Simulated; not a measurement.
# Hf4WF: one candidate of a structure search, part 3 of 3

Aim: relax a trial structure of Hf4WF and see where it ends.

DFT PBE, scalar-relativistic, plane waves, PAW. The steps go on from the part before.

## (4) Final relaxation

The end of the coarse run is made exact in the group found at a tolerance of 0.06 Å and reduced to its primitive cell.

Contents of input.yaml:

```yaml
crystal:
  lattice:
    - [0.0, 3.9783066645, 3.9783066645]
    - [3.9783066645, 0.0, 3.9783066645]
    - [3.9783066645, 3.9783066645, 0.0]
  atoms:
    - { symbol: Hf, position: [0.6280404758, 0.6280404758, 0.1158785726] }
    - { symbol: Hf, position: [0.6280404758, 0.1158785726, 0.6280404758] }
    - { symbol: Hf, position: [0.1158785726, 0.6280404758, 0.6280404758] }
    - { symbol: Hf, position: [0.6280404758, 0.6280404758, 0.6280404758] }
    - { symbol: W, position: [0.0, 0.0, 0.0] }
    - { symbol: F, position: [0.25, 0.25, 0.25] }
basis:
  ecutwfc: 420
kpoints:
  mp_grid: { grid: [8, 8, 8] }
hamiltonian:
  xc: pbe
scf:
  occupations: { method: gaussian, width: 0.1 }
output:
  forces: true
  stress: true
  eigenvalues: true
  write_density: true
  write_potential: true
  elf: true
  volumetric_format: npy
relax:
  adjacent_minimum: "off"
  f_tol: 0.01
  max_steps: 80
  cell: { stress_tol: 0.05 }
```

Launch:

```console
dft run input.yaml --threads 1 --pin off --max-ram 2560MiB --backend cpu --events-out ev --progress --plain --runs-dir out
```

What it wrote:

```text
Warning: RAYON_NUM_THREADS=1 ignored (pool sized by the plan → 1); use --threads N
Engine: dft, aarch64-unknown-linux-gnu
Pseudopotentials: kind: paw
Pseudopotential: Hf, paw, valence charge 26, recommended cutoff 420 eV (normal), Hf.paw
Pseudopotential: W, paw, valence charge 14, recommended cutoff 420 eV (normal), W.paw
Pseudopotential: F, paw, valence charge 7, recommended cutoff 420 eV (normal), F.paw
Functional definition: PBE
  parameter kappa = 0.804
  parameter beta = 0.06672455060314922
  exchange = pbe_x(kappa = kappa, mu = beta*pi^2/3)
  correlation = pbe_c(beta = beta)
Crystal: 6 atoms, lattice volume = 125.929 Å³
Basis set: ecut = 420 eV, 2445 PW (Γ), exchange–correlation on 80×80×80 points (8 copies of the dense FFT grid, shifted against one another)
Bands: 75, of which v1, the nominal top of the filled ones, is band 63 counted from 1 (62 counted from 0)
Symmetry: 24 space group operations
Space group: F-43m (ITA 216), of the structure as read, at distance tolerance 5.0e-5 Å
k-points: 29 of 512 (time reversal used)
Non-local potential: Hf, projectors of the file, l = 0: 3, l = 1: 2, l = 2: 2, l = 3: 3
Non-local potential: W, projectors of the file, l = 0: 3, l = 1: 2, l = 2: 2, l = 3: 1
Non-local potential: F, projectors of the file, l = 0: 2, l = 1: 2, l = 2: 1
PAW form: soft (Blöchl's): semilocal exchange-correlation on the pseudo side does not see the compensation charge
PAW one-centre angular grid: Hf, 590 points (default); XC on 64 Gauss nodes
PAW one-centre angular grid: W, 590 points (default); XC on 64 Gauss nodes
PAW one-centre angular grid: F, 110 points (default); XC on 64 Gauss nodes
Initial density: superposition of atomic densities (neutral atoms: chi_scale 0, normalization atom), corrected by the library's trained network
Initial wavefunctions: pseudopotential atomic-orbital guess
Functional: x = pbe(κ = 0.804, μ = 0.2195149727645171), c = pbe(β = 0.06672455060314922)
SCF iter   1: F=—  HF=-74070.914243 eV  |F-HF|=—  |Δ(HF+E_count)|=         —  Δρ=1.70e-2  dr2=8.66e-1  ethr=1.77e-3  ⟨swp⟩=4.6  Hψ=8278  notcnv=0
preconditioner: auto → Kerker (q_TF=auto, 2.725 Å⁻¹)  [metal: Δε(μ)=0.013 eV  Ē_g=15.699 eV  σ=0.100 eV  W_gap=0.07  n_scr=50 (ndim 8)  ℏωp=34.5 eV  f_vac=0.000  D(μ)=7.73/eV (n_scr^D=64)]
SCF iter   2: F=—  HF=-74070.858961 eV  |F-HF|=—  |Δ(HF+E_count)|=   5.53e-2  Δρ=8.55e-3  dr2=2.42e-1  ethr=6.93e-4  ⟨swp⟩=1.1  Hψ=2526  notcnv=0  defer=4
SCF iter   3: F=—  HF=-74070.841040 eV  |F-HF|=—  |Δ(HF+E_count)|=   1.79e-2  Δρ=1.08e-3  dr2=1.61e-3  ethr=1.93e-4  ⟨swp⟩=1.9  Hψ=2185  notcnv=0  defer=4
SCF iter   4: F=—  HF=-74070.841307 eV  |F-HF|=—  |Δ(HF+E_count)|=   2.67e-4  Δρ=4.75e-4  dr2=2.71e-4  ethr=1.28e-6  ⟨swp⟩=2.0  Hψ=3285  notcnv=0  defer=4
SCF iter   5: F=—  HF=-74070.841267 eV  |F-HF|=—  |Δ(HF+E_count)|=   4.04e-5  Δρ=2.37e-4  dr2=9.86e-5  ethr=2.17e-7  ⟨swp⟩=2.1  Hψ=3825  notcnv=0  defer=4
SCF iter   6: F=—  HF=-74070.841202 eV  |F-HF|=—  |Δ(HF+E_count)|=   6.54e-5  Δρ=1.08e-4  dr2=2.41e-5  ethr=7.89e-8  ⟨swp⟩=2.0  Hψ=3248  notcnv=0  defer=29
SCF iter   7: F=—  HF=-74070.841201 eV  |F-HF|=—  |Δ(HF+E_count)|=   2.49e-7  Δρ=2.39e-5  dr2=1.21e-6  ethr=1.93e-8  ⟨swp⟩=2.0  Hψ=3718  notcnv=0  defer=29
SCF iter   8: F=—  HF=-74070.841201 eV  |F-HF|=—  |Δ(HF+E_count)|=   2.30e-8  Δρ=5.33e-6  dr2=6.77e-8  ethr=8.00e-11  ⟨swp⟩=13.0  Hψ=17953  notcnv=0
SCF iter   9: F=-74070.841201 eV  HF=-74070.841201 eV  |F-HF|=7.19e-9  |Δ(HF+E_count)|=   4.04e-8  Δρ=2.01e-6  dr2=1.15e-8  ethr=5.41e-11  ⟨swp⟩=9.1  Hψ=15065  notcnv=0
SCF 1 converged in 9 iterations: F = -74070.841201 eV  dr2 = 1.15e-8
relax step   1: F+E_penalty+E_count = -74070.84120125 eV  Δ(F+E_penalty+E_count) = +0.000e0 eV  max|allowed force component| = 4.849e-3 eV/Å  Δτ_max = 0.0000 Å  P = +0.691 GPa  Ω = 125.929 Å³  (9 SCF iters, dr2 threshold 1.00e-7 eV, accepted)
[... 14 lines left out ...]
relax step   2: F+E_penalty+E_count = -74070.83725723 eV  Δ(F+E_penalty+E_count) = +3.944e-3 eV  max|allowed force component| = 4.590e-2 eV/Å  Δτ_max = 0.0029 Å  P = -0.859 GPa  Ω = 128.205 Å³  energy of the carried Pulay correction = -2.076e-3 eV  (8 SCF iters, dr2 threshold 6.00e-7 eV, rejected (line search))
[... 15 lines left out ...]
relax step   3: F+E_penalty+E_count = -74070.84237411 eV  Δ(F+E_penalty+E_count) = -1.173e-3 eV  max|allowed force component| = 2.313e-3 eV/Å  Δτ_max = 0.0002 Å  P = -0.013 GPa  Ω = 126.917 Å³  energy of the carried Pulay correction = -9.063e-4 eV  (11 SCF iters, accepted)
[... 10 lines left out ...]
relax step   4: F+E_penalty+E_count = -74070.84340514 eV  Δ(F+E_penalty+E_count) = -1.031e-3 eV  max|allowed force component| = 2.426e-3 eV/Å  Δτ_max = 0.0000 Å  P = -0.002 GPa  Ω = 126.917 Å³  stress off target by 2.41e-3 GPa  SCF on the basis re-selected at this cell (its energy is not comparable with the rows above)  (6 SCF iters)
basis re-selected at this cell: Δ(F+E_penalty+E_count) = -1.031e-3 eV, ΔP = +0.010 GPa vs the last step (what re-selecting the basis moved, of the pressure what is left beyond the Pulay correction that the steps carried, after the strain that the cell walked since its last selection, with what the two solves' SCF thresholds leave and, on support functions, any second-order correction that the steps lacked; it is no measure of the basis error at this ecutwfc). This SCF's stress stands 2.41e-3 GPa from its target on what of the cell is left free (relax.cell.stress_tol is 5.00e-2 GPa) and its largest allowed force component is 2.43e-3 eV/Å (relax.f_tol is 1.00e-2 eV/Å): within both
SCF converged after 6 iterations
Free energy (F): -74070.843405 eV
Harris-Foulkes:  -74070.843405 eV  (|F-HF|=7.28e-11)
Internal energy: -74070.800042 eV  (E = F + TS)
E sigma→0 (E₀):  -74070.821724 eV
Entropy (-TS):   -0.043363 eV (-7.227 meV/atom)
Fermi energy:    16.423069 eV
--- Per-component energies (eV) ---
  E_band       = -290.369592
  E_kinetic    = 2361.545450
  E_local      = -25455.802766  (includes V_loc(G=0)·N_el)
  E_nonlocal   = -4899.976504
  E_hartree    = 11810.832684
  E_xc         = -1546.678961
  E_vxc        = -1405.115180  (∫ρ·V_xc dr)
  E_paw        = -36477.381265  (= ΣΔE_a)
  E_vpaw       = 5487.311729  (= ΣTr[D̂ρ^β])
  E_aug_tail   = 0.001935  (compensation charges beyond the density's cutoff)
  E_ewald      = -19863.340616
  E_smearing   = -0.043363  (= −TS)
  E_closure    = -0.000000  (closes the sum)
  Σ components = -74070.843405   (vs F -74070.843405, Δ=0.00e0)
--- Forces (eV/Å), atoms counted from 1 ---
  atom   1  Hf    -0.00242632    -0.00242632     0.00242632
  atom   2  Hf    -0.00242632     0.00242632    -0.00242632
  atom   3  Hf     0.00242632    -0.00242632    -0.00242632
  atom   4  Hf     0.00242632     0.00242632     0.00242632
  atom   5  W      0.00000000    -0.00000000    -0.00000000
  atom   6  F     -0.00000000     0.00000000     0.00000000
  max |Σ_I F_I| component: 1.52e-17 eV/Å
--- Stress (GPa, compression-positive) ---
       -0.002411       0.000000       0.000000
        0.000000      -0.002411       0.000000
        0.000000       0.000000      -0.002411
  P = ⅓ Tr σ = -0.0024 GPa (-0.024 kbar)
--- Band table (eV; the first three rows and the last of 29) ---
  k-point 0: bands = ["-57.5977", "-45.1909", "-45.0075", "-45.0075", "-45.0075", "-21.7329", "-21.7329", "-21.7329", "-15.1187", "-14.3046", "-14.3046", "-14.3046", "-14.0559", "-14.0559", "-13.3842", "-13.3842", "-13.3842", "-13.1121", "-13.1121", "-13.1121", "-5.8493", "4.8687", "4.8879", "4.8879", "4.8879", "4.8957", "4.8957", "4.9132", "4.9195", "4.9195", "4.9195", "4.9256", "4.9256", "4.9256", "4.9622", "4.9622", "4.9622", "4.9673", "4.9939", "4.9939", "5.0063", "5.0063", "5.0063", "5.0150", "5.0150", "5.0150", "5.0535", "5.0535", "5.0535", "9.9923", "12.1369", "12.1369", "12.1369", "12.5244", "13.7898", "13.7898", "13.7898", "15.5080", "15.5080", "15.6024", "15.6024", "15.6024", "16.6714", "16.6714", "16.7647", "16.7647", "16.7647", "19.9253", "20.6878", "20.6878", "20.6878", "21.0868", "21.0868", "21.0868", "21.5216"]
[... 3 lines left out ...]
--- Relaxed structure (3 steps of the walk, 2 accepted, 1 SCFs on fresh bases) ---
  F+E_penalty+E_count = -74070.84340514 eV   max|allowed force component| = 2.426e-3 eV/Å   (the final SCF, on the basis selected at the relaxed cell)
  cell:  # Å, volume = 126.9175 Å³
    - [2.4203017156254044e-34, 3.9886919088071653, 3.9886919088071653]
    - [3.9886919088071653, -1.4903963196219602e-33, 3.9886919088071653]
    - [3.9886919088071653, 3.9886919088071653, -2.3438711351319716e-33]
  atoms:
    - { symbol: Hf, position: [0.6280552769831682, 0.6280552769831682, 0.11583416905049526] }
    - { symbol: Hf, position: [0.6280552769831682, 0.11583416905049526, 0.6280552769831682] }
    - { symbol: Hf, position: [0.11583416905049526, 0.6280552769831682, 0.6280552769831682] }
    - { symbol: Hf, position: [0.6280552769831682, 0.6280552769831682, 0.6280552769831682] }
    - { symbol: W, position: [-1.9871873909535975e-21, 2.838839129935542e-22, 1.4194195649670428e-21] }
    - { symbol: F, position: [0.24999999999999997, 0.24999999999999997, 0.24999999999999997] }
```

Run time: 4.7 min. Hardware: 1 thread of Arm Neoverse N1, shared host; peak memory 0.54 GiB.

The steps of the relaxation:

```csv
step,E - E(step 1) (eV/cell),largest force component (eV/Å),pressure (GPa),volume (Å³)
1,0.0000,0.0048,0.69,125.93
2,0.0039,0.0459,-0.86,128.21
3,-0.0012,0.0023,-0.01,126.92
4,-0.0022,0.0024,0.00,126.92
```

Step 1 is the start. Step 4 repeats the geometry before it on a plane-wave basis chosen anew for that cell, so its energy need not be comparable with the rows above. Step 2 was tried and not accepted.

Lengths and angles in the start's conventional setting:

|  | before | after | change |
| --- | --- | --- | --- |
| a (Å) | 7.957 | 7.977 | +0.3 % |
| b (Å) | 7.957 | 7.977 | +0.3 % |
| c (Å) | 7.957 | 7.977 | +0.3 % |
| volume (Å³/atom) | 20.99 | 21.15 | +0.8 % |
| shortest distance (Å) | 2.745 | 2.751 | +0.2 % |
| space group (0.01 Å) | F-43m | F-43m | same |

The run keeps the 24 symmetry operations of the start, so it could not have lowered the symmetry.

Axes a, b and c in the maps are those of this run's conventional cell (a, b, c = 7.977, 7.977, 7.977 Å).

Density in a lattice plane of the grid's cell (edges 7.98 and 7.98 Å, at 0.128 of the third edge), which holds Hf.

Values in e/Å³, 12 rows by 12 columns:
```
 0.30  0.14  0.08  0.07  0.08  0.13  0.47 11.49 13.19  0.64  0.22  0.27
 0.15  0.08  0.08  0.12  0.08  0.08  0.43 13.18 15.06  0.77  0.24  0.22
 0.15  0.07  0.12  0.29  0.12  0.07  0.15  0.64  0.77  0.35  0.77  0.64
 0.43  0.08  0.08  0.12  0.08  0.08  0.15  0.22  0.24  0.77 15.06 13.19
 0.47  0.13  0.08  0.07  0.08  0.14  0.31  0.27  0.22  0.64 13.18 11.49
 0.29  0.47  0.43  0.15  0.15  0.30  0.71  0.31  0.15  0.15  0.43  0.47
 0.47 11.49 13.19  0.64  0.22  0.27  0.30  0.14  0.08  0.07  0.08  0.13
 0.43 13.18 15.06  0.77  0.24  0.22  0.15  0.08  0.08  0.12  0.08  0.08
 0.15  0.64  0.77  0.35  0.77  0.64  0.15  0.07  0.12  0.29  0.12  0.07
 0.15  0.22  0.24  0.77 15.06 13.19  0.43  0.08  0.08  0.12  0.08  0.08
 0.31  0.27  0.22  0.64 13.18 11.49  0.47  0.13  0.08  0.07  0.08  0.14
 0.71  0.31  0.15  0.15  0.43  0.47  0.29  0.47  0.43  0.15  0.15  0.30
```
Columns run along the first of these edges and rows up along the second, over one cell in 12 and 12 even steps from the bottom left corner. Atoms in the plane (fractional): Hf at (0.37, 0.13), Hf at (0.87, 0.63), Hf at (0.13, 0.37), Hf at (0.63, 0.87).

ELF in the same plane.

Ten even steps from ' ' (0.06) to '@' (0.85):
```
::......::::..      ::::..==##%%%%==..--**++--::
::..              ..::..::##@@@@@@##::::**##++--
--::                    ..##@@@@@@%%::::**##**++
--::      ::--::          ==##%%%%++::----------
....    ..--==--..    ......::::::::..::::::::..
          ::--::      ::------------::++%%%%##==
..                    ::--++**##**::::%%@@@@@@##
::..::..              ..::--++##**::::##@@@@@@##
..::::      ..::::..  ..::::--++**::..==%%%%##==
::::..::..  ..--==::::--==--::::==--..  ..::..::
..==##%%%%==..--**++--::::......::::..      ::::
::##@@@@@@##::::**##++--::..              ..::..
..##@@@@@@%%::::**##**++--::                    
  ==##%%%%++::------------::      ::--::        
....::::::::..::::::::......    ..--==--..    ..
------------::++%%%%##==          ::--::      ::
--++**##**::::%%@@@@@@##..                    ::
::--++##**::::##@@@@@@##::..::..              ..
::::--++**::..==%%%%##==..::::      ..::::..  ..
==--::::==--..  ..::..::::::..::..  ..--==::::--
```
Columns run along the first of these edges and rows up along the second, over one cell in 24 and 20 even steps from the bottom left corner. Atoms in the plane (fractional): Hf at (0.37, 0.13), Hf at (0.87, 0.63), Hf at (0.13, 0.37), Hf at (0.63, 0.87).

Both are smooth fields of the valence electrons: close to the nuclei they are not physical.

Outside the cores ELF peaks at 0.81 in the shell around F, 0.6 Å from F; 0.67 between the atoms, 1.8 Å from W.

## (5) Results

This closing draws on all 3 parts. Changes of volume or cell count from the first structure of part 1.

| quantity | value |
| --- | --- |
| symmetry at the end (tolerance 0.05 Å) | space group F-43m (No. 216) |
| conventional cell | a = 7.977 Å, b = 7.977 Å, c = 7.977 Å, α = 90.00°, β = 90.00°, γ = 90.00° |
| volume | 21.15 Å³/atom |
| energy over the elements (uncorrected; H, N, O, F and Cl as molecules) | +0.84 eV/atom |
| gap on the mesh | none (metal) |

In words: The space group F-43m (No. 216) is kept, and the volume per atom grows by 13.3 % from the first guess. The formation energy is positive, so the separate elements lie lower. No finished test with a distortion of lower symmetry is shown, so the end may be a saddle point. The runs treat Hf, W without spin-orbit coupling. Other magnetic orders were not searched.
